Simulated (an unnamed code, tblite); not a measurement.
# CrF₂H₁₂N₄: spin states and exact exchange

Is the quintet the ground state of CrF₂H₁₂N₄? Other spin states are computed and compared level by level.

Program: unnamed code, Gaussian basis. Level of theory: as each input shows. These are calculated values, not measurements.

The runs, in order: singlet, relaxed (GFN1-xTB, GFN2-xTB, PBE0-D4/def2-TZVP, PBE-D4/def2-TZVP, r2SCAN-D4/def2-TZVP, HF/def2-TZVP, ωB97X-V/def2-TZVP, B3LYP-D4/def2-TZVP, HF/STO-3G, MP2/def2-TZVP); triplet, relaxed (GFN1-xTB, GFN2-xTB, PBE0-D4/def2-TZVP, PBE-D4/def2-TZVP, r2SCAN-D4/def2-TZVP, HF/def2-TZVP, ωB97X-V/def2-TZVP, B3LYP-D4/def2-TZVP, HF/STO-3G, CCSD(T)/def2-SVP, MP2/def2-TZVP, RPA/def2-TZVP); the quintet's energies come from earlier runs.

1 further run of the same task is left out (it didn't finish).

### Step 1. The geometry

The geometry is that of the quintet, from an earlier relaxation (PBE-D4/def2-SVP).

19 atoms, charge 0, spin multiplicity 5.

Atoms are counted from 1 here; the program's logs count them from 0.

Bond lengths: Cr1–F2 1.888 Å, Cr1–F3 1.890 Å, Cr1–N4 2.115 Å, Cr1–N8 2.112 Å, N4–H5 1.029 Å, N4–H6 1.029 Å, N4–H7 1.061 Å, N8–H9 1.029 Å, N8–H10 1.061 Å, N8–H11 1.029 Å, N12–H13 1.029 Å, N12–H14 1.049 Å, N12–H15 1.029 Å, N16–H17 1.028 Å, N16–H18 1.028 Å, N16–H19 1.048 Å. Angles: F2–Cr1–F3 179.1°, F2–Cr1–N4 87.7°, F2–Cr1–N8 92.2°, F3–Cr1–N4 92.7°, F3–Cr1–N8 87.4°, N4–Cr1–N8 179.8°, Cr1–N4–H5 109.5°, Cr1–N4–H6 111.5°, Cr1–N4–H7 110.8°, H5–N4–H6 105.8°, H5–N4–H7 111.2°, H6–N4–H7 108.0°, Cr1–N8–H9 108.7°, Cr1–N8–H10 109.9°, Cr1–N8–H11 112.4°, H9–N8–H10 111.9°, H9–N8–H11 106.4°, H10–N8–H11 107.6° and more.

Coordinates:

```
atom     x (Å)     y (Å)     z (Å)
 Cr1  -0.03515  -0.00444   0.07333
  F2   0.52070   1.54312   1.00204
  F3  -0.59519  -1.53689  -0.88064
  N4   1.86538  -0.83435   0.48829
  H5   2.17791  -0.52713   1.41906
  H6   2.57837  -0.49486  -0.17213
  H7   1.83650  -1.89328   0.42367
  N8  -1.93031   0.82915  -0.34410
  H9  -2.29296   0.40576  -1.20874
 H10  -1.85096   1.88398  -0.42342
 H11  -2.62006   0.62292   0.39169
 N12  -1.06561   3.50906  -0.10666
 H13  -0.57312   4.04078  -0.83672
 H14  -0.33961   2.94868   0.40158
 H15  -1.42784   4.20841   0.55485
 N16   1.14510  -3.50860  -0.07110
 H17   0.71760  -4.16234   0.59782
 H18   1.52439  -4.09035  -0.82943
 H19   0.36488  -2.93964  -0.47939
```

No spin-orbit coupling is included.

### Step 2. Relaxing the singlet

File in.yaml:

```yaml
crystal:
  periodic: [false, false, false]
  atoms:
    - {symbol: Cr, position_ang: [-0.035152, -0.004436, 0.073332]}
    - {symbol: F, position_ang: [0.520703, 1.543123, 1.002042]}
    - {symbol: F, position_ang: [-0.595192, -1.536887, -0.880637]}
    - {symbol: N, position_ang: [1.865377, -0.834350, 0.488293]}
    - {symbol: H, position_ang: [2.177907, -0.527129, 1.419063]}
    - {symbol: H, position_ang: [2.578371, -0.494856, -0.172127]}
    - {symbol: H, position_ang: [1.836497, -1.893277, 0.423673]}
    - {symbol: N, position_ang: [-1.930311, 0.829147, -0.344103]}
    - {symbol: H, position_ang: [-2.292964, 0.405759, -1.208741]}
    - {symbol: H, position_ang: [-1.850962, 1.883983, -0.423422]}
    - {symbol: H, position_ang: [-2.620060, 0.622925, 0.391687]}
    - {symbol: N, position_ang: [-1.065610, 3.509055, -0.106662]}
    - {symbol: H, position_ang: [-0.573117, 4.040777, -0.836719]}
    - {symbol: H, position_ang: [-0.339610, 2.948684, 0.401579]}
    - {symbol: H, position_ang: [-1.427841, 4.208409, 0.554851]}
    - {symbol: N, position_ang: [1.145100, -3.508596, -0.071103]}
    - {symbol: H, position_ang: [0.717599, -4.162339, 0.597817]}
    - {symbol: H, position_ang: [1.524385, -4.090348, -0.829429]}
    - {symbol: H, position_ang: [0.364880, -2.939644, -0.479394]}
basis:
  gaussian: {orbitals: def2-SVP}
hamiltonian: {xc: pbe, dispersion: d4}
scf: {lower_state_search: "off"}
output: {orbitals: {seedname: orbitals}}
relax: {f_tol: 0.03, max_steps: 70}
```

The run is started by

```sh
$ dft run in.yaml --threads 2 --pin off --events-out ev --progress --plain --max-ram 32768MiB --backend cuda --devices 0, --max-vram 18GiB
```

What it wrote:

```text
Functional definition: PBE
  name "PBE"
  cite "Perdew, Burke & Ernzerhof, Phys. Rev. Lett. 77, 3865 (1996) doi:10.1103/PhysRevLett.77.3865"
  parent pbe
  parameter kappa = 0.804
  parameter beta = 0.06672455060314922
  exchange = pbe_x(kappa = kappa, mu = beta*pi^2/3)
  correlation = pbe_c(beta = beta)
these checks for a lower state are left out or cut short: stability, starts, cluster_reference, orbital_swaps, neighbouring_geometries, increment
2077 factors; their error is unknown
mean field evaluation 1: about -39954.8823 eV, gradient 1.1e2 eV
mean field evaluation 2: about -39802.8408 eV, gradient 2.2e2 eV
mean field evaluation 4: about -39719.2039 eV, gradient 3.0e2 eV
mean field evaluation 8: about -39981.6066 eV, gradient 3.3e-1 eV
mean field evaluation 16: about -39981.6543 eV, gradient 1.8e0 eV
mean field -39981.67062339 eV, -1469.2992948597 hartree, gradient 1.3e-6 eV, S^2 0.000000; 0 other end points of the search recorded, 0 dependent functions left out
the calculation of the forces begins
reference -39981.67071131 eV, -1469.2992980909 hartree; 41, 41 occupied and 134, 134 virtual orbitals, 2077 factors
relax step   1: F+E_penalty+E_count = -39982.02897539 eV  Δ(F+E_penalty+E_count) = +0.000e0 eV  max|allowed force component| = 1.105e0 eV/Å  Δτ_max = 0.0000 Å  (105 SCF iters, accepted)
these checks for a lower state are left out or cut short: stability, starts, cluster_reference, orbital_swaps, neighbouring_geometries, increment
2077 factors; their error is unknown
mean field evaluation 32: about -39981.7823 eV, gradient 9.1e-5 eV
mean field -39981.78228239 eV, -1469.3033982524 hartree, gradient 9.4e-7 eV, S^2 0.000000; 0 other end points of the search recorded, 0 dependent functions left out
the calculation of the forces begins
reference -39981.78237012 eV, -1469.3034014766 hartree; 41, 41 occupied and 134, 134 virtual orbitals, 2077 factors
relax step   2: F+E_penalty+E_count = -39982.14308034 eV  Δ(F+E_penalty+E_count) = -1.141e-1 eV  max|allowed force component| = 6.557e-1 eV/Å  Δτ_max = 0.1037 Å  (32 SCF iters, accepted)
these checks for a lower state are left out or cut short: stability, starts, cluster_reference, orbital_swaps, neighbouring_geometries, increment
2077 factors; their error is unknown
mean field -39981.84823611 eV, -1469.3058220071 hartree, gradient 1.6e-6 eV, S^2 0.000000; 0 other end points of the search recorded, 0 dependent functions left out
the calculation of the forces begins
reference -39981.84832270 eV, -1469.3058251889 hartree; 41, 41 occupied and 134, 134 virtual orbitals, 2077 factors
relax step   3: F+E_penalty+E_count = -39982.21024606 eV  Δ(F+E_penalty+E_count) = -6.717e-2 eV  max|allowed force component| = 2.197e-1 eV/Å  Δτ_max = 0.1106 Å  (41 SCF iters, accepted)
these checks for a lower state are left out or cut short: stability, starts, cluster_reference, orbital_swaps, neighbouring_geometries, increment
2077 factors; their error is unknown
mean field -39981.86021047 eV, -1469.3062620564 hartree, gradient 1.7e-6 eV, S^2 0.000000; 0 other end points of the search recorded, 0 dependent functions left out
the calculation of the forces begins
reference -39981.86029664 eV, -1469.3062652231 hartree; 41, 41 occupied and 134, 134 virtual orbitals, 2077 factors
relax step   4: F+E_penalty+E_count = -39982.21740359 eV  Δ(F+E_penalty+E_count) = -7.158e-3 eV  max|allowed force component| = 4.869e-1 eV/Å  Δτ_max = 0.2000 Å  (35 SCF iters, accepted)
these checks for a lower state are left out or cut short: stability, starts, cluster_reference, orbital_swaps, neighbouring_geometries, increment
2077 factors; their error is unknown
mean field -39981.88140915 eV, -1469.3070410936 hartree, gradient 2.0e-6 eV, S^2 0.000000; 0 other end points of the search recorded, 0 dependent functions left out
the calculation of the forces begins
reference -39981.88149513 eV, -1469.3070442535 hartree; 41, 41 occupied and 134, 134 virtual orbitals, 2077 factors
relax step   5: F+E_penalty+E_count = -39982.23969677 eV  Δ(F+E_penalty+E_count) = -2.229e-2 eV  max|allowed force component| = 5.387e-2 eV/Å  Δτ_max = 0.1028 Å  (32 SCF iters, accepted)
these checks for a lower state are left out or cut short: stability, starts, cluster_reference, orbital_swaps, neighbouring_geometries, increment
2077 factors; their error is unknown
mean field evaluation 64: about -39981.9406 eV, gradient 3.6e0 eV
mean field -39981.88458685 eV, -1469.3071578720 hartree, gradient 1.7e-6 eV, S^2 0.000000; 0 other end points of the search recorded, 0 dependent functions left out
the calculation of the forces begins
reference -39981.88467276 eV, -1469.3071610290 hartree; 41, 41 occupied and 134, 134 virtual orbitals, 2077 factors
relax step   6: F+E_penalty+E_count = -39982.24252077 eV  Δ(F+E_penalty+E_count) = -2.824e-3 eV  max|allowed force component| = 1.526e-2 eV/Å  Δτ_max = 0.0693 Å  (32 SCF iters, accepted)
these checks for a lower state are left out or cut short: stability, starts, cluster_reference, orbital_swaps, neighbouring_geometries, increment
2077 factors; their error is unknown
mean field -39981.88391529 eV, -1469.3071331927 hartree, gradient 1.2e-6 eV, S^2 0.000000; 0 other end points of the search recorded, 0 dependent functions left out
the calculation of the forces begins
reference -39981.88400112 eV, -1469.3071363467 hartree; 41, 41 occupied and 134, 134 virtual orbitals, 2077 factors
relax step   7: F+E_penalty+E_count = -39982.24126860 eV  Δ(F+E_penalty+E_count) = +1.252e-3 eV  max|allowed force component| = 2.276e-1 eV/Å  Δτ_max = 0.1135 Å  (40 SCF iters, rejected (line search))
these checks for a lower state are left out or cut short: stability, starts, cluster_reference, orbital_swaps, neighbouring_geometries, increment
2077 factors; their error is unknown
mean field -39981.88592392 eV, -1469.3072070086 hartree, gradient 1.6e-6 eV, S^2 0.000000; 0 other end points of the search recorded, 0 dependent functions left out
the calculation of the forces begins
reference -39981.88600977 eV, -1469.3072101634 hartree; 41, 41 occupied and 134, 134 virtual orbitals, 2077 factors
relax step   8: F+E_penalty+E_count = -39982.24375821 eV  Δ(F+E_penalty+E_count) = -1.237e-3 eV  max|allowed force component| = 1.729e-2 eV/Å  Δτ_max = 0.0554 Å  (32 SCF iters, accepted)
these checks for a lower state are left out or cut short: stability, starts, cluster_reference, orbital_swaps, neighbouring_geometries, increment
2077 factors; their error is unknown
mean field evaluation 96: about -39981.8860 eV, gradient 3.4e-3 eV
mean field -39981.88601227 eV, -1469.3072102552 hartree, gradient 1.6e-6 eV, S^2 0.000000; 0 other end points of the search recorded, 0 dependent functions left out
the calculation of the forces begins
reference -39981.88609804 eV, -1469.3072134073 hartree; 41, 41 occupied and 134, 134 virtual orbitals, 2077 factors
relax step   9: F+E_penalty+E_count = -39982.24379207 eV  Δ(F+E_penalty+E_count) = -3.387e-5 eV  max|allowed force component| = 9.314e-2 eV/Å  Δτ_max = 0.0706 Å  (32 SCF iters, accepted)
these checks for a lower state are left out or cut short: stability, starts, cluster_reference, orbital_swaps, neighbouring_geometries, increment
2077 factors; their error is unknown
mean field -39981.88640327 eV, -1469.3072246244 hartree, gradient 2.8e-6 eV, S^2 0.000000; 0 other end points of the search recorded, 0 dependent functions left out
the calculation of the forces begins
reference -39981.88648906 eV, -1469.3072277770 hartree; 41, 41 occupied and 134, 134 virtual orbitals, 2077 factors
relax step  10: F+E_penalty+E_count = -39982.24426233 eV  Δ(F+E_penalty+E_count) = -4.703e-4 eV  max|allowed force component| = 2.840e-2 eV/Å  Δτ_max = 0.0193 Å  (28 SCF iters, accepted)
Total energy: -39982.24434812 eV, -1469.3203788548 hartree
Atom 0 at    -0.017048    -0.005909     0.050315 Å, force     0.001533    -0.000222    -0.021877 eV/Å
Atom 1 at     0.747637     1.563609     0.465077 Å, force    -0.000180    -0.007407    -0.001087 eV/Å
Atom 2 at    -0.774782    -1.573235    -0.385021 Å, force     0.002649     0.009387     0.002199 eV/Å
Atom 3 at     1.812423    -0.857327     0.532303 Å, force    -0.001058    -0.003257     0.009354 eV/Å
Atom 4 at     2.055146    -0.671361     1.518471 Å, force     0.003911    -0.000328     0.000486 eV/Å
Atom 5 at     2.566971    -0.442064    -0.036965 Å, force    -0.002101     0.000398    -0.000572 eV/Å
Atom 6 at     1.807491    -1.903225     0.376816 Å, force    -0.001419     0.003155    -0.001188 eV/Å
Atom 7 at    -1.843816     0.847609    -0.441033 Å, force    -0.004036     0.000904     0.006670 eV/Å
Atom 8 at    -2.108312     0.606460    -1.409423 Å, force     0.003529    -0.001297     0.001359 eV/Å
Atom 9 at    -1.817335     1.900737    -0.350023 Å, force     0.002515    -0.002579     0.001974 eV/Å
Atom 10 at    -2.595564     0.483063     0.165633 Å, force    -0.001638    -0.000010    -0.001150 eV/Å
Atom 11 at    -1.139306     3.584449    -0.018960 Å, force     0.018815     0.028402    -0.000892 eV/Å
Atom 12 at    -0.889922     4.237909    -0.773478 Å, force    -0.009683    -0.017364     0.023222 eV/Å
Atom 13 at    -0.266912     3.082409     0.240887 Å, force    -0.023817     0.012501     0.000597 eV/Å
Atom 14 at    -1.402379     4.165885     0.787891 Å, force     0.010999    -0.021109    -0.022132 eV/Å
Atom 15 at     1.174601    -3.573095    -0.085122 Å, force    -0.004096    -0.007498     0.004396 eV/Å
Atom 16 at     0.959407    -4.309737     0.599119 Å, force     0.002227     0.004968    -0.005187 eV/Å
Atom 17 at     1.448989    -4.056437    -0.950053 Å, force    -0.003163     0.002220     0.003374 eV/Å
Atom 18 at     0.282710    -3.079739    -0.286432 Å, force     0.005011    -0.000865     0.000455 eV/Å
Dipole moment:     0.011179     0.001864    -0.030424 e Å
Checks for a lower state left out: stability, starts, cluster_reference, orbital_swaps, neighbouring_geometries, increment
```

It took 31 s on 1 × H100 (card shared with other runs) with 2 threads of AMD EPYC 7R13, shared host; peak host memory 0.85 GiB.

Step by step: (the energy doesn't fall at every step)

```
step  energy from step 1 (eV)  largest force component (eV/Å)
   1                   0.0000                          1.1048
   2                  -0.1141                          0.6557
   3                  -0.1813                          0.2197
   4                  -0.1884                          0.4869
   5                  -0.2107                          0.0539
   6                  -0.2135                          0.0153
   7                  -0.2123                          0.2276
   8                  -0.2148                          0.0173
   9                  -0.2148                          0.0931
  10                  -0.2153                          0.0284
```

The force was under the threshold of 0.03 eV/Å already at step 6, but the program went on to step 10.

Close pairs (by a distance rule), those that changed most:

```
   bond  before (Å)  after (Å)  change (Å)
 Cr1–F3       1.890      1.794      -0.096
 Cr1–F2       1.888      1.794      -0.094
 Cr1–N4       2.115      2.075      -0.040
 Cr1–N8       2.112      2.075      -0.037
N16–H19       1.048      1.039      -0.009
N12–H14       1.049      1.040      -0.009
  N4–H7       1.061      1.057      -0.004
  N4–H5       1.029      1.032      +0.004
```

### Step 3. Singlet, GFN1-xTB

Tight binding, by tblite at 300 K electronic temperature and without a spin-polarisation term:

```python
tblite.interface.Calculator('GFN1-xTB', numbers, positions, charge=0, uhf=0).singlepoint()
```

Energy -858.3590 eV, HOMO -9.22 eV, LUMO -8.86 eV.

### Step 4. Singlet, GFN2-xTB

Tight binding, by tblite at 300 K electronic temperature and without a spin-polarisation term:

```python
tblite.interface.Calculator('GFN2-xTB', numbers, positions, charge=0, uhf=0).singlepoint()
```

Energy -799.1261 eV, HOMO -6.02 eV, LUMO -5.94 eV.

### Step 5. Singlet, PBE0-D4/def2-TZVP

start.molden holds the orbitals of an earlier run on this state, given as this run's starting guess.

File in.yaml:

```yaml
crystal:
  periodic: [false, false, false]
  atoms:
    - {symbol: Cr, position_ang: [-0.017048, -0.005909, 0.050315]}
    - {symbol: F, position_ang: [0.747637, 1.563609, 0.465077]}
    - {symbol: F, position_ang: [-0.774782, -1.573235, -0.385021]}
    - {symbol: N, position_ang: [1.812423, -0.857327, 0.532303]}
    - {symbol: H, position_ang: [2.055146, -0.671361, 1.518471]}
    - {symbol: H, position_ang: [2.566971, -0.442064, -0.036965]}
    - {symbol: H, position_ang: [1.807491, -1.903225, 0.376816]}
    - {symbol: N, position_ang: [-1.843816, 0.847609, -0.441033]}
    - {symbol: H, position_ang: [-2.108312, 0.606460, -1.409423]}
    - {symbol: H, position_ang: [-1.817335, 1.900737, -0.350023]}
    - {symbol: H, position_ang: [-2.595564, 0.483063, 0.165633]}
    - {symbol: N, position_ang: [-1.139306, 3.584449, -0.018960]}
    - {symbol: H, position_ang: [-0.889922, 4.237909, -0.773478]}
    - {symbol: H, position_ang: [-0.266912, 3.082409, 0.240887]}
    - {symbol: H, position_ang: [-1.402379, 4.165885, 0.787891]}
    - {symbol: N, position_ang: [1.174601, -3.573095, -0.085122]}
    - {symbol: H, position_ang: [0.959407, -4.309737, 0.599119]}
    - {symbol: H, position_ang: [1.448989, -4.056437, -0.950053]}
    - {symbol: H, position_ang: [0.282710, -3.079739, -0.286432]}
basis:
  gaussian: {orbitals: def2-TZVP, initial_orbitals: start.molden}
hamiltonian: {xc: pbe0, dispersion: d4}
scf: {omitted_lower_state_checks: [starts]}
output: {orbitals: {seedname: orbitals}}
```

Same command.

What it wrote, cut to the lines that bear on the results:

```text
Functional definition: PBE0
  name "PBE0"
  cite "Adamo & Barone, J. Chem. Phys. 110, 6158 (1999) doi:10.1063/1.478522"
  cite "Perdew, Burke & Ernzerhof, Phys. Rev. Lett. 77, 3865 (1996) doi:10.1103/PhysRevLett.77.3865"
  parent pbe
[...]
1949 factors; their error is unknown
[...]
mean field -40000.54808582 eV, -1469.9930288086 hartree, gradient 1.6e-5 eV, S^2 0.000000; 0 other end points of the search recorded, 0 dependent functions left out
reference -40000.54813894 eV, -1469.9930307607 hartree; 41, 41 occupied and 262, 262 virtual orbitals, 1949 factors
Total energy: -40000.85476506 eV, -1470.0042990627 hartree
Checks for a lower state left out: starts
```

Run time: 8 s. Hardware: 1 × H100 (card shared with other runs) with 2 threads of AMD EPYC 7R13, shared host; peak host memory 0.92 GiB.

Report: HOMO -4.06 eV, LUMO -0.42 eV.

### Step 6. Singlet, PBE-D4/def2-TZVP

Changes to in.yaml since step 5:

```diff
@@ -24,3 +24,3 @@
   gaussian: {orbitals: def2-TZVP, initial_orbitals: start.molden}
-hamiltonian: {xc: pbe0, dispersion: d4}
+hamiltonian: {xc: pbe, dispersion: d4}
 scf: {omitted_lower_state_checks: [starts]}
```

Launched as before.

What it wrote, cut to the lines that bear on the results:

```text
Functional definition: PBE
  name "PBE"
  cite "Perdew, Burke & Ernzerhof, Phys. Rev. Lett. 77, 3865 (1996) doi:10.1103/PhysRevLett.77.3865"
  parent pbe
[...]
1889 factors; their error is unknown
[...]
mean field -40000.27284320 eV, -1469.9829138287 hartree, gradient 1.9e-5 eV, S^2 0.000000; 0 other end points of the search recorded, 0 dependent functions left out
reference -40000.27291610 eV, -1469.9829165079 hartree; 41, 41 occupied and 262, 262 virtual orbitals, 1889 factors
Total energy: -40000.63077515 eV, -1469.9960675856 hartree
Checks for a lower state left out: starts
```

Run time: 5 s. Hardware: 1 × H100 (card shared with other runs) with 2 threads of AMD EPYC 7R13, shared host; peak host memory 0.89 GiB.

From the report: HOMO -2.39 eV, LUMO -2.54 eV. Doubts: an empty level lies below a filled one.

### Step 7. Singlet, r2SCAN-D4/def2-TZVP

Changes to in.yaml since step 6:

```diff
@@ -24,3 +24,3 @@
   gaussian: {orbitals: def2-TZVP, initial_orbitals: start.molden}
-hamiltonian: {xc: pbe, dispersion: d4}
+hamiltonian: {xc: r2scan, dispersion: d4}
 scf: {omitted_lower_state_checks: [starts]}
```

Same command.

What it wrote, cut to the lines that bear on the results:

```text
Functional definition: r2SCAN
  name "r2SCAN"
  cite "Furness, Kaplan, Ning, Perdew & Sun, J. Phys. Chem. Lett. 11, 8208 (2020) doi:10.1021/acs.jpclett.0c02405"
  cite "Furness, Kaplan, Ning, Perdew & Sun, J. Phys. Chem. Lett. 11, 9248 (2020) doi:10.1021/acs.jpclett.0c03077"
  parent r2scan
[...]
1889 factors; their error is unknown
[...]
mean field -40012.56024065 eV, -1470.4344673565 hartree, gradient 1.5e-5 eV, S^2 0.000000; 0 other end points of the search recorded, 0 dependent functions left out
reference -40012.56026452 eV, -1470.4344682335 hartree; 41, 41 occupied and 262, 262 virtual orbitals, 1889 factors
Total energy: -40012.65869041 eV, -1470.4380853184 hartree
Checks for a lower state left out: starts
```

Run time: 4.8 s. Hardware: 1 × H100 (card shared with other runs) with 2 threads of AMD EPYC 7R13, shared host; peak host memory 0.9 GiB.

Report: HOMO -2.63 eV, LUMO -2.00 eV.

### Step 8. Singlet, HF/def2-TZVP

Changes to in.yaml since step 7:

```diff
@@ -24,3 +24,3 @@
   gaussian: {orbitals: def2-TZVP, initial_orbitals: start.molden}
-hamiltonian: {xc: r2scan, dispersion: d4}
+hamiltonian: {xc: hf}
 scf: {omitted_lower_state_checks: [starts]}
```

Launched as before.

What it wrote, cut to the lines that bear on the results:

```text
Functional definition: HF
  name "HF"
  cite "Fock, Z. Phys. 61, 126 (1930) doi:10.1007/BF01340294"
  parent pbe
[...]
2222 factors; their error is unknown
[...]
mean field -39924.44824471 eV, -1467.1964112300 hartree, gradient 2.3e-6 eV, S^2 0.000000; 0 other end points of the search recorded, 0 dependent functions left out
reference -39924.44824471 eV, -1467.1964112300 hartree; 41, 41 occupied and 262, 262 virtual orbitals, 2222 factors
Total energy: -39924.44824471 eV, -1467.1964112300 hartree
Checks for a lower state left out: starts
```

Run time: 5.5 s. Hardware: 1 × H100 (card shared with other runs) with 2 threads of AMD EPYC 7R13, shared host; peak host memory 0.91 GiB.

From the report: HOMO -8.83 eV, LUMO 2.22 eV.

(Part 1 of 3 ends here.)
